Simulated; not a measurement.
# B6Cl: from a guess to a relaxed structure, part 2 of 2

Where does this trial cell of B6Cl go when cell and atoms are let free?

DFT PBE, scalar-relativistic, plane waves, PAW. The steps go on from the part before.

## (4) Another rough relaxation

The end of the coarse run is made exact in the group found at a tolerance of 0.06 Å and reduced to its primitive cell.

input.yaml reads:

```yaml
crystal:
  lattice:
    - [0.0, 3.0406407836, 3.0406407836]
    - [3.0406407836, 0.0, 3.0406407836]
    - [3.0406407836, 3.0406407836, 0.0]
  atoms:
    - { symbol: B, position: [0.5, 0.5, 0.0] }
    - { symbol: B, position: [0.5, 0.0, 0.5] }
    - { symbol: B, position: [0.0, 0.0, 0.5] }
    - { symbol: B, position: [0.0, 0.5, 0.0] }
    - { symbol: B, position: [0.0, 0.5, 0.5] }
    - { symbol: B, position: [0.5, 0.0, 0.0] }
    - { symbol: Cl, position: [0.0, 0.0, 0.0] }
basis:
  ecutwfc: 420
kpoints:
  mp_grid: { grid: [6, 6, 6] }
hamiltonian:
  xc: pbe
scf:
  occupations: { method: gaussian, width: 0.1 }
  lower_state_search: "off"
output:
  forces: true
  stress: true
  eigenvalues: true
relax:
  adjacent_minimum: "off"
  f_tol: 0.04
  max_steps: 70
  cell: { stress_tol: 0.4 }
```

Command:

```console
> dft run input.yaml --threads 1 --pin off --max-ram 2048MiB --backend cpu --events-out ev --progress --plain --runs-dir out
```

The program printed, shortened:

```text
Warning: RAYON_NUM_THREADS=1 ignored (pool sized by the plan → 1); use --threads N
[...]
Pseudopotentials: kind: paw
Pseudopotential: B, paw, valence charge 3, recommended cutoff 420 eV (normal), B.paw
Pseudopotential: Cl, paw, valence charge 7, recommended cutoff 420 eV (normal), Cl.paw
Functional definition: PBE
[...]
Crystal: 7 atoms, lattice volume = 56.224 Å³
[...]
  cell:  # Å, volume = 56.2245 Å³
    - [0.0, 3.0406407836, 3.0406407836]
    - [3.0406407836, 0.0, 3.0406407836]
    - [3.0406407836, 3.0406407836, 0.0]
  atoms:
    - { symbol: B, position: [0.5, 0.5, 0.0] }
    - { symbol: B, position: [0.5, 0.0, 0.5] }
    - { symbol: B, position: [0.0, 0.0, 0.5] }
    - { symbol: B, position: [0.0, 0.5, 0.0] }
    - { symbol: B, position: [0.0, 0.5, 0.5] }
    - { symbol: B, position: [0.5, 0.0, 0.0] }
    - { symbol: Cl, position: [0.0, 0.0, 0.0] }
```

Wall time 2.7 s (1 thread of Arm Neoverse V1, shared host); peak memory 0.3 GiB.

Relaxation path:

| step | energy from step 1 (eV/cell) | largest force component (eV/Å) | pressure (GPa) | volume (Å³) |
| --- | --- | --- | --- | --- |
| 1 | 0.0000 | 0.0000 | 0.33 | 56.22 |
| 2 | 0.0000 | 0.0000 | 0.33 | 56.22 |

Step 1 is the start. Step 2 repeats the geometry before it on a plane-wave basis chosen anew for that cell, so its energy need not be comparable with the rows above.

Lengths and angles in the start's conventional setting:

|  | before | after | change |
| --- | --- | --- | --- |
| a (Å) | 6.081 | 6.081 | 0.0 % |
| b (Å) | 6.081 | 6.081 | 0.0 % |
| c (Å) | 6.081 | 6.081 | 0.0 % |
| volume (Å³/atom) | 8.03 | 8.03 | 0.0 % |
| shortest distance (Å) | 2.150 | 2.150 | 0.0 % |
| space group (0.01 Å) | Fm-3m | Fm-3m | same |

The run keeps the 48 symmetry operations of the start, so it could not have lowered the symmetry.

## (5) Full relaxation

The end of the coarse run is made exact in the group found at a tolerance of 0.06 Å and reduced to its primitive cell.

input.yaml, as its differences from that of step 4:

```diff
@@ -16,3 +16,3 @@
 kpoints:
-  mp_grid: { grid: [6, 6, 6] }
+  mp_grid: { grid: [10, 10, 10] }
 hamiltonian:
@@ -21,3 +21,2 @@
   occupations: { method: gaussian, width: 0.1 }
-  lower_state_search: "off"
 output:
@@ -28,4 +27,4 @@
   adjacent_minimum: "off"
-  f_tol: 0.04
-  max_steps: 70
-  cell: { stress_tol: 0.4 }
+  f_tol: 0.01
+  max_steps: 80
+  cell: { stress_tol: 0.05 }
```

Command:

```console
> dft run input.yaml --threads 1 --pin off --max-ram 2048MiB --backend cpu --events-out ev --progress --plain --runs-dir out
```

The program printed:

```text
Warning: RAYON_NUM_THREADS=1 ignored (pool sized by the plan → 1); use --threads N
[... 9 set-up lines as earlier in the session ...]
Crystal: 7 atoms, lattice volume = 56.224 Å³
Basis set: ecut = 420 eV, 1067 PW (Γ), exchange–correlation on 60×60×60 points (8 copies of the dense FFT grid, shifted against one another)
Bands: 20, of which v1, the nominal top of the filled ones, is band 13 counted from 1 (12 counted from 0)
[... 1 set-up line as earlier in the session ...]
Space group: Fm-3m (ITA 225), of the structure as read, at distance tolerance 3.8e-5 Å
k-points: 47 of 1000
[... 8 set-up lines as earlier in the session ...]
SCF iter   1: F=—  HF=-1999.394107 eV  |F-HF|=—  |Δ(HF+E_count)|=         —  Δρ=3.98e-3  dr2=4.61e-3  ethr=1.77e-3  ⟨swp⟩=5.7  Hψ=4723  notcnv=0  defer=2
preconditioner: auto → Kerker (q_TF=auto, 2.384 Å⁻¹)  [metal: Δε(μ)=0.027 eV  Ē_g=11.030 eV  σ=0.100 eV  W_gap=0.15  n_scr=14 (ndim 8)  ℏωp=24.8 eV  f_vac=0.000  D(μ)=1.89/eV (n_scr^D=14)]
SCF iter   2: F=—  HF=-1999.395340 eV  |F-HF|=—  |Δ(HF+E_count)|=   1.23e-3  Δρ=2.34e-3  dr2=1.75e-3  ethr=1.85e-5  ⟨swp⟩=2.2  Hψ=1807  notcnv=0  defer=4
SCF iter   3: F=—  HF=-1999.395988 eV  |F-HF|=—  |Δ(HF+E_count)|=   6.47e-4  Δρ=3.56e-4  dr2=8.10e-5  ethr=6.99e-6  ⟨swp⟩=2.8  Hψ=1518  notcnv=0  defer=4
SCF iter   4: F=—  HF=-1999.396003 eV  |F-HF|=—  |Δ(HF+E_count)|=   1.56e-5  Δρ=1.17e-4  dr2=8.94e-6  ethr=3.24e-7  ⟨swp⟩=2.5  Hψ=1373  notcnv=0  defer=4
SCF iter   5: F=—  HF=-1999.396004 eV  |F-HF|=—  |Δ(HF+E_count)|=   4.76e-7  Δρ=3.16e-5  dr2=8.05e-7  ethr=3.57e-8  ⟨swp⟩=2.2  Hψ=1409  notcnv=0  defer=4
SCF iter   6: F=-1999.396004 eV  HF=-1999.396004 eV  |F-HF|=4.15e-8  |Δ(HF+E_count)|=   5.35e-7  Δρ=1.02e-5  dr2=9.27e-8  ethr=4.00e-10  ⟨swp⟩=8.5  Hψ=4444  notcnv=0
SCF 1 converged in 6 iterations: F = -1999.396004 eV  dr2 = 9.27e-8
relax step   1: F+E_penalty+E_count = -1999.39600425 eV  Δ(F+E_penalty+E_count) = +0.000e0 eV  max|allowed force component| = 1.784e-30 eV/Å  Δτ_max = 0.0000 Å  P = +1.366 GPa  Ω = 56.224 Å³  (6 SCF iters, dr2 threshold 1.00e-7 eV, accepted)
Crystal: 7 atoms, lattice volume = 56.439 Å³
[... 2 set-up lines as earlier in the session ...]
iter 1 solved again at ethr=7.03e-7 eV; its pass at ethr=3.10e-3 eV (dr2=1.76e-4 eV) is discarded
SCF iter   1: F=—  HF=-1999.397171 eV  |F-HF|=—  |Δ(HF+E_count)|=         —  Δρ=4.19e-4  dr2=1.76e-4  ethr=7.03e-7  ⟨swp⟩=2.0  Hψ=4927  notcnv=0
preconditioner: auto → Kerker (q_TF=auto, 2.382 Å⁻¹)  [metal: Δε(μ)=0.027 eV  Ē_g=10.993 eV  σ=0.100 eV  W_gap=0.15  n_scr=14 (ndim 8)  ℏωp=24.7 eV  f_vac=0.000  D(μ)=1.91/eV (n_scr^D=14)]
SCF iter   2: F=—  HF=-1999.397140 eV  |F-HF|=—  |Δ(HF+E_count)|=   3.10e-5  Δρ=1.63e-4  dr2=2.42e-5  ethr=7.03e-7  ⟨swp⟩=2.1  Hψ=1327  notcnv=0
SCF iter   3: F=—  HF=-1999.397134 eV  |F-HF|=—  |Δ(HF+E_count)|=   5.86e-6  Δρ=5.06e-5  dr2=1.60e-6  ethr=9.67e-8  ⟨swp⟩=2.7  Hψ=1376  notcnv=0
SCF iter   4: F=-1999.397134 eV  HF=-1999.397134 eV  |F-HF|=2.72e-8  |Δ(HF+E_count)|=   1.24e-7  Δρ=9.49e-6  dr2=8.43e-8  ethr=2.80e-9  ⟨swp⟩=5.0  Hψ=4086  notcnv=0
SCF 2 converged in 4 iterations: F = -1999.397134 eV  dr2 = 8.43e-8
relax step   2: F+E_penalty+E_count = -1999.39713382 eV  Δ(F+E_penalty+E_count) = -1.130e-3 eV  max|allowed force component| = 1.183e-30 eV/Å  Δτ_max = 0.0000 Å  P = +0.799 GPa  Ω = 56.439 Å³  energy of the carried Pulay correction = -3.159e-4 eV  (4 SCF iters, dr2 threshold 7.00e-7 eV, accepted)
Crystal: 7 atoms, lattice volume = 56.743 Å³
iter 1 solved again at ethr=1.41e-6 eV; its pass at ethr=3.10e-3 eV (dr2=3.52e-4 eV) is discarded
SCF iter   1: F=—  HF=-1999.397538 eV  |F-HF|=—  |Δ(HF+E_count)|=         —  Δρ=5.90e-4  dr2=3.51e-4  ethr=1.41e-6  ⟨swp⟩=2.1  Hψ=4959  notcnv=0
preconditioner: auto → Kerker (q_TF=auto, 2.380 Å⁻¹)  [metal: Δε(μ)=0.025 eV  Ē_g=10.949 eV  σ=0.100 eV  W_gap=0.14  n_scr=14 (ndim 8)  ℏωp=24.6 eV  f_vac=0.000  D(μ)=1.92/eV (n_scr^D=14)]
SCF iter   2: F=—  HF=-1999.397464 eV  |F-HF|=—  |Δ(HF+E_count)|=   7.48e-5  Δρ=2.32e-4  dr2=4.94e-5  ethr=1.40e-6  ⟨swp⟩=2.1  Hψ=1325  notcnv=0
SCF iter   3: F=—  HF=-1999.397453 eV  |F-HF|=—  |Δ(HF+E_count)|=   1.11e-5  Δρ=7.43e-5  dr2=3.84e-6  ethr=1.98e-7  ⟨swp⟩=2.7  Hψ=1376  notcnv=0
SCF iter   4: F=-1999.397453 eV  HF=-1999.397453 eV  |F-HF|=8.92e-8  |Δ(HF+E_count)|=   3.53e-8  Δρ=1.56e-5  dr2=2.27e-7  ethr=2.80e-9  ⟨swp⟩=5.4  Hψ=4124  notcnv=0
SCF 3 converged in 4 iterations: F = -1999.397453 eV  dr2 = 2.27e-7
relax step   3: F+E_penalty+E_count = -1999.39745269 eV  Δ(F+E_penalty+E_count) = -3.189e-4 eV  max|allowed force component| = 1.174e-30 eV/Å  Δτ_max = 0.0000 Å  P = +0.011 GPa  Ω = 56.743 Å³  energy of the carried Pulay correction = -7.632e-4 eV  (4 SCF iters, dr2 threshold 7.00e-7 eV, accepted)
[... 1 set-up line as earlier in the session ...]
iter 1 solved again at ethr=3.41e-7 eV; its pass at ethr=3.10e-3 eV (dr2=8.54e-5 eV) is discarded
SCF iter   1: F=—  HF=-1999.398254 eV  |F-HF|=—  |Δ(HF+E_count)|=         —  Δρ=2.74e-5  dr2=2.70e-7  ethr=3.41e-7  ⟨swp⟩=3.0  Hψ=7228  notcnv=0
preconditioner: auto → Kerker (q_TF=auto, 2.380 Å⁻¹)  [metal: Δε(μ)=0.025 eV  Ē_g=10.947 eV  σ=0.100 eV  W_gap=0.14  n_scr=14 (ndim 8)  ℏωp=24.6 eV  f_vac=0.000  D(μ)=1.93/eV (n_scr^D=14)]
SCF iter   2: F=—  HF=-1999.398269 eV  |F-HF|=—  |Δ(HF+E_count)|=   1.52e-5  Δρ=1.66e-5  dr2=1.33e-7  ethr=1.08e-9  ⟨swp⟩=2.0  Hψ=1467  notcnv=0
SCF iter   3: F=—  HF=-1999.398269 eV  |F-HF|=—  |Δ(HF+E_count)|=   1.33e-7  Δρ=3.77e-6  dr2=9.52e-9  ethr=5.32e-10  ⟨swp⟩=2.1  Hψ=1439  notcnv=0
SCF iter   4: F=—  HF=-1999.398269 eV  |F-HF|=—  |Δ(HF+E_count)|=   6.70e-9  Δρ=7.99e-7  dr2=2.03e-10  ethr=3.81e-11  ⟨swp⟩=2.0  Hψ=1480  notcnv=0
SCF iter   5: F=-1999.398269 eV  HF=-1999.398269 eV  |F-HF|=0.00e0  |Δ(HF+E_count)|=  1.77e-10  Δρ=9.73e-8  dr2=4.03e-12  ethr=1.00e-12  ⟨swp⟩=5.3  Hψ=3351  notcnv=0
SCF 4 converged in 5 iterations: F = -1999.398269 eV  dr2 = 4.03e-12
relax step   4: F+E_penalty+E_count = -1999.39826895 eV  Δ(F+E_penalty+E_count) = -8.163e-4 eV  max|allowed force component| = 1.014e-30 eV/Å  Δτ_max = 0.0000 Å  P = +0.029 GPa  Ω = 56.743 Å³  stress off target by 2.93e-2 GPa  SCF on the basis re-selected at this cell (its energy is not comparable with the rows above)  (5 SCF iters)
basis re-selected at this cell: Δ(F+E_penalty+E_count) = -8.163e-4 eV, ΔP = +0.018 GPa vs the last step (what re-selecting the basis moved, of the pressure what is left beyond the Pulay correction that the steps carried, after the strain that the cell walked since its last selection, with what the two solves' SCF thresholds leave and, on support functions, any second-order correction that the steps lacked; it is no measure of the basis error at this ecutwfc). This SCF's stress stands 2.93e-2 GPa from its target on what of the cell is left free (relax.cell.stress_tol is 5.00e-2 GPa) and its largest allowed force component is 1.01e-30 eV/Å (relax.f_tol is 1.00e-2 eV/Å): within both
SCF converged after 5 iterations
Free energy (F): -1999.398269 eV
Harris-Foulkes:  -1999.398269 eV  (|F-HF|=0.00e0)
Internal energy: -1999.388605 eV  (E = F + TS)
E sigma→0 (E₀):  -1999.393437 eV
Entropy (-TS):   -0.009664 eV (-1.381 meV/atom)
Fermi energy:    11.323661 eV
--- Per-component energies (eV) ---
  E_band       = 91.309051
  E_kinetic    = 433.621000
  E_local      = -237.620891  (includes V_loc(G=0)·N_el)
  E_nonlocal   = 102.782472
  E_hartree    = 74.933971
  E_xc         = -296.314700
  E_vxc        = -346.898032  (∫ρ·V_xc dr)
  E_paw        = -1128.165724  (= ΣΔE_a)
  E_vpaw       = -10.443493  (= ΣTr[D̂ρ^β])
  E_aug_tail   = 0.000076  (compensation charges beyond the density's cutoff)
  E_ewald      = -948.624809
  E_smearing   = -0.009664  (= −TS)
  E_closure    = 0.000000  (closes the sum)
  Σ components = -1999.398269   (vs F -1999.398269, Δ=0.00e0)
--- Forces (eV/Å), atoms counted from 1 ---
  atom   1  B      0.00000000    -0.00000000     0.00000000
  atom   2  B      0.00000000     0.00000000    -0.00000000
  atom   3  B      0.00000000    -0.00000000     0.00000000
  atom   4  B      0.00000000    -0.00000000     0.00000000
  atom   5  B      0.00000000    -0.00000000     0.00000000
  atom   6  B      0.00000000    -0.00000000     0.00000000
  atom   7  Cl    -0.00000000     0.00000000    -0.00000000
  max |Σ_I F_I| component: 2.56e-30 eV/Å
--- Stress (GPa, compression-positive) ---
        0.029286       0.000000       0.000000
        0.000000       0.029286      -0.000000
        0.000000      -0.000000       0.029286
  P = ⅓ Tr σ = 0.0293 GPa (0.293 kbar)
--- Band table (eV; the first three rows and the last of 47) ---
  k-point 0: bands = ["-10.1170", "0.2429", "0.2429", "0.2429", "0.5491", "3.4407", "5.9857", "5.9857", "5.9857", "7.4925", "7.4925", "7.4925", "10.4941", "10.4941", "15.4172", "15.4172", "15.4172", "16.8565", "16.9170", "16.9170"]
  k-point 1: bands = ["-10.0835", "-0.6106", "0.2276", "0.2276", "1.3984", "3.1570", "6.0129", "6.0129", "6.3247", "7.3563", "7.3563", "7.7350", "10.9460", "10.9460", "14.8020", "15.2802", "15.2802", "16.5286", "16.5286", "17.0076"]
  k-point 2: bands = ["-9.9925", "-1.4938", "0.1899", "0.1899", "1.7807", "3.3180", "5.9126", "5.9126", "6.4770", "7.3985", "7.3985", "8.8561", "11.9882", "11.9882", "13.3555", "14.4896", "14.4896", "16.1973", "16.1973", "17.2768"]
  k-point 46: bands = ["-9.5997", "-2.2926", "-1.7274", "-0.8119", "3.2715", "4.0988", "4.8124", "5.8825", "9.0501", "9.4130", "9.7138", "10.2108", "11.0716", "13.0609", "13.9299", "14.1088", "15.5761", "15.6964", "15.9792", "16.4879"]
--- Relaxed structure (3 steps of the walk, 3 accepted, 1 SCFs on fresh bases) ---
  F+E_penalty+E_count = -1999.39826895 eV   max|allowed force component| = 1.014e-30 eV/Å   (the final SCF, on the basis selected at the relaxed cell)
  cell:  # Å, volume = 56.7433 Å³
    - [2.555647535249194e-34, 3.0499644826655543, 3.0499644826655543]
    - [3.0499644826655543, -3.503068272615718e-35, 3.0499644826655543]
    - [3.0499644826655543, 3.0499644826655543, 2.269032858398817e-34]
  atoms:
    - { symbol: B, position: [0.5, 0.5, 0.0] }
    - { symbol: B, position: [0.5, 0.0, 0.5] }
    - { symbol: B, position: [1.8640083294732436e-35, 1.8640083294732436e-35, 0.5] }
    - { symbol: B, position: [0.0, 0.5, 0.0] }
    - { symbol: B, position: [0.0, 0.5, 0.5] }
    - { symbol: B, position: [0.5, 0.0, 0.0] }
    - { symbol: Cl, position: [-1.2555109648890592e-36, 1.008090622247958e-36, 9.329808753753981e-37] }
```

Run time: 12 s. Hardware: 1 thread of Arm Neoverse V1, shared host; peak memory 0.34 GiB.

Step by step:

| step | E - E(step 1) (eV/cell) | largest force component (eV/Å) | pressure (GPa) | volume (Å³) |
| --- | --- | --- | --- | --- |
| 1 | 0.0000 | 0.0000 | 1.37 | 56.22 |
| 2 | -0.0011 | 0.0000 | 0.80 | 56.44 |
| 3 | -0.0014 | 0.0000 | 0.01 | 56.74 |
| 4 | -0.0023 | 0.0000 | 0.03 | 56.74 |

Step 1 is the start. Step 4 repeats the geometry before it on a plane-wave basis chosen anew for that cell, so its energy need not be comparable with the rows above.

Lengths and angles in the start's conventional setting:

|  | before | after | change |
| --- | --- | --- | --- |
| a (Å) | 6.081 | 6.100 | +0.3 % |
| b (Å) | 6.081 | 6.100 | +0.3 % |
| c (Å) | 6.081 | 6.100 | +0.3 % |
| volume (Å³/atom) | 8.03 | 8.11 | +0.9 % |
| shortest distance (Å) | 2.150 | 2.157 | +0.3 % |
| space group (0.01 Å) | Fm-3m | Fm-3m | same |

Forces and stress were held to the start's 48 operations: a distortion of lower symmetry was not tested.

## (6) What came out

What follows sums up all 2 parts. Changes of volume or cell count from the first structure of part 1.

```
                                                              quantity                                                                      value
                                symmetry at the end (tolerance 0.05 Å)                                                space group Fm-3m (No. 225)
                                                     conventional cell  a = 6.100 Å, b = 6.100 Å, c = 6.100 Å, α = 90.00°, β = 90.00°, γ = 90.00°
                                                                volume                                                               8.11 Å³/atom
energy over the elements (uncorrected; H, N, O, F and Cl as molecules)                                                              +2.22 eV/atom
                                                       gap on the mesh                                                               none (metal)
```

What this shows: The space group Fm-3m (No. 225) is kept, and the volume per atom shrinks by 27.8 % from the first guess. With a positive formation energy it can't be a ground state. No finished test with a distortion of lower symmetry is shown, so the end may be a saddle point. Spin polarisation is off in the runs that give these values; a magnetic solution could lie lower.
